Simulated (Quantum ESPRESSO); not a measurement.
## CoIr in Quantum ESPRESSO: the effect of target pressure

The system is CoIr.

```
CELL_PARAMETERS angstrom
2.67464 0.00000 0.00000
-1.33732 2.31631 0.00000
0.00000 0.00000 4.10252
ATOMIC_POSITIONS crystal
Ir 0.66667 0.33333 0.50000
Co 0.00000 0.00000 0.00000
```

The cell comes from a database or a generator and needn't be the stable form of this composition.

Alike in all runs:

| Property | Result |
| --- | --- |
| Program | Quantum ESPRESSO 7.5 |
| Task | relaxation of cell and atoms |
| Functional | PBEsol |
| Potentials or basis | GBRV 1.5 PBEsol |
| Cutoff | 871 eV |
| Density cutoff | 7007 eV |
| k mesh | 8 × 8 × 5 |
| Occupations | fermi-dirac, width 0.05 eV |
| Spin | collinear spin, ferromagnetic start |
| Starting moments | [0.6, 2.0] μB |

Each run relaxes the cell or the atoms first.

Q: One run gave: relaxed volume 11.50 Å³/atom; moment 1.65 μB. Which target pressure did it use?
A. 5 GPa
B. 2 GPa
C. 10 GPa
D. 30 GPa
E. 0 GPa

A: D.

| target pressure | relaxed volume (Å³/atom) | moment (μB) |
| --- | --- | --- |
| 0 GPa | 12.52 | 1.97 |
| 2 GPa | 12.44 | 1.95 |
| 5 GPa | 12.32 | 1.92 |
| 10 GPa | 12.13 | 1.86 |
| 20 GPa | 11.79 | 1.74 |
| 30 GPa | 11.50 | 1.65 |

Run times: 6 timed runs behind this (PBEsol cell relaxation; inputs of 2 atoms) needed 2.1 to 2.5 min of wall time each (median 2.2 min), on 2 MPI ranks of Arm Neoverse V2. Launch command: `OMP_NUM_THREADS=1 mpirun -n 2 pw.x -nk 2 -in pw.in > pw.out`. The hosts were shared with other jobs.
